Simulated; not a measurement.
**LaSb (Fm-3m): test of the smearing width**

A script is to give a test of the smearing width; the system is LaSb (Fm-3m).

Computed with the Python package of the program. Level of theory: DFT PBE+D3(BJ) with three-body term, plane waves, norm-conserving potentials.

## Step 1: The system

Symmetry: Fm-3m, No. 225, cubic system. Conventional cell: a = 6.490 Å, b = 6.490 Å, c = 6.490 Å, α = 90.00°, β = 90.00°, γ = 90.00°. La (site symmetry m-3m) is surrounded by 6 Sb at 3.25 Å. Sb (site symmetry m-3m) has 6 La at 3.25 Å as nearest neighbours.

The script holds or builds the structure itself.

## Step 2: The script

File smear_lasb.py:

```python
"""Smearing width test for LaSb."""

import dft as az

xtal = (
    az.Lattice.fcc(6.49)
    .space_group(225)
    .atom("La", (0.0, 0.0, 0.0))
    .atom("Sb", (0.5, 0.0, 0.0))
    .primitive()
)

base = (
    xtal.calculation()
    .functional("pbe", dispersion="d3bjatm")
    .pseudopotentials("nc")
    .kpoints(5, center="monkhorst-pack")
    .scf(extra_bands=6)
    .stress()
)

rows = []
for value in [0.5, 0.3, 0.2, 0.1]:
    r = base.occupations("methfessel_paxton", width=value).run().report
    rows.append((value, r["free_energy_ev"] / len(r["lattice"]["sites"]), r["n_iterations"], sum(r["stress_gpa"][i][i] for i in range(3)) / 3, r["n_kpoints"]))

print("  width (eV)   F/atom (eV)    iterations       P (GPa)      k-points")
for row in rows:
    print(f"{str(row[0]):>12s}  {row[1]:12.5f}  {row[2]:12d}  {row[3]:12.3f}  {row[4]:12d}")

# differences from the last row
for row in rows[:-1]:
    shift = 1000 * (row[1] - rows[-1][1])
    print(f"{row[0]}: {shift:+.2f} meV/atom" + ("  (within 5 meV)" if abs(shift) < 5 else ""))
```

## Step 3: The input behind the calls

The package turns the script's settings into the engine's input (first run):

```yaml
crystal:
  lattice:
    bravais: fcc
    a: 6.49
  space_group: 225
  atoms:
    - { symbol: La, position: [0.0, 0.0, 0.0] }
    - { symbol: Sb, position: [0.5, 0.0, 0.0] }
  reduce_to_primitive: true
kpoints:
  mp_grid:
    grid: [5, 5, 5]
    shift: [0.0, 0.0, 0.0]
hamiltonian:
  xc: pbe
  dispersion: d3bjatm
  pseudopotentials:
    kind: nc
scf:
  n_extra_bands: 6
  occupations:
    method: methfessel_paxton
    width: 0.5
output:
  stress: true
```

## Step 4: The run

The run is started by

```bash
$ python smear_lasb.py
```

Standard output:

```text
DeckWarning: basis.ecutwfc = 1496.626244 eV, auto-derived from the records' recommended cutoffs: set by La (normal level)
  width (eV)   F/atom (eV)    iterations       P (GPa)      k-points
         0.5   -1769.28823             9        -0.375            10
         0.3   -1769.28931             8        -0.336            10
         0.2   -1769.28900             8        -0.281            10
         0.1   -1769.28897             9        -0.187            10
0.5: +0.74 meV/atom  (within 5 meV)
0.3: -0.33 meV/atom  (within 5 meV)
0.2: -0.03 meV/atom  (within 5 meV)
```

(Warnings from the package without file and line.)

Run time: 21 s. Hardware: 1 thread, shared host.

## Step 5: What changed from run to run

The engine's inputs for the other runs:

Run 2, against run 1:

```diff
@@ -23 +23 @@
-    width: 0.5
+    width: 0.3
```

Run 3, against run 1:

```diff
@@ -23 +23 @@
-    width: 0.5
+    width: 0.2
```

Run 4, against run 1:

```diff
@@ -23 +23 @@
-    width: 0.5
+    width: 0.1
```

Lines on the test bed's own set-up are left out of the output.

## Step 6: Run by run

The 4 runs, in the order started:

```csv
run,width (eV),energy from run 4 (meV/atom),the same at zero width (meV/atom),pressure (GPa),SCF cycles,CPU time (s)
1,0.5,0.74,-1.57,-0.38,9,5.2
2,0.3,-0.33,-0.03,-0.34,8,4.8
3,0.2,-0.03,0.18,-0.28,8,4.8
4,0.1,0.00,0.00,-0.19,9,5.1
```

Energies are free energies F = E - TS of the smeared occupations. 

## Step 7: What came out

```
                              quantity           value
                         runs compared               4
       last run but one, from the last  -0.03 meV/atom
within 5 meV/atom of the last run from             0.5
```

**Reading.** Going from 0.1 to 0.5 eV changes F by +0.7 meV an atom. This scheme is built to cancel the term in the square of the width, so the shifts stay small and are partly the mesh's error. The pressure moves from -0.19 to -0.38 GPa. The mesh is modest for a metal, so energies can be off by several to tens of meV an atom and pressures by half a GPa or more; differences at equal mesh fare better. The narrowest width needs the finest mesh, so the last row is no converged reference. Pressure is positive in compression.
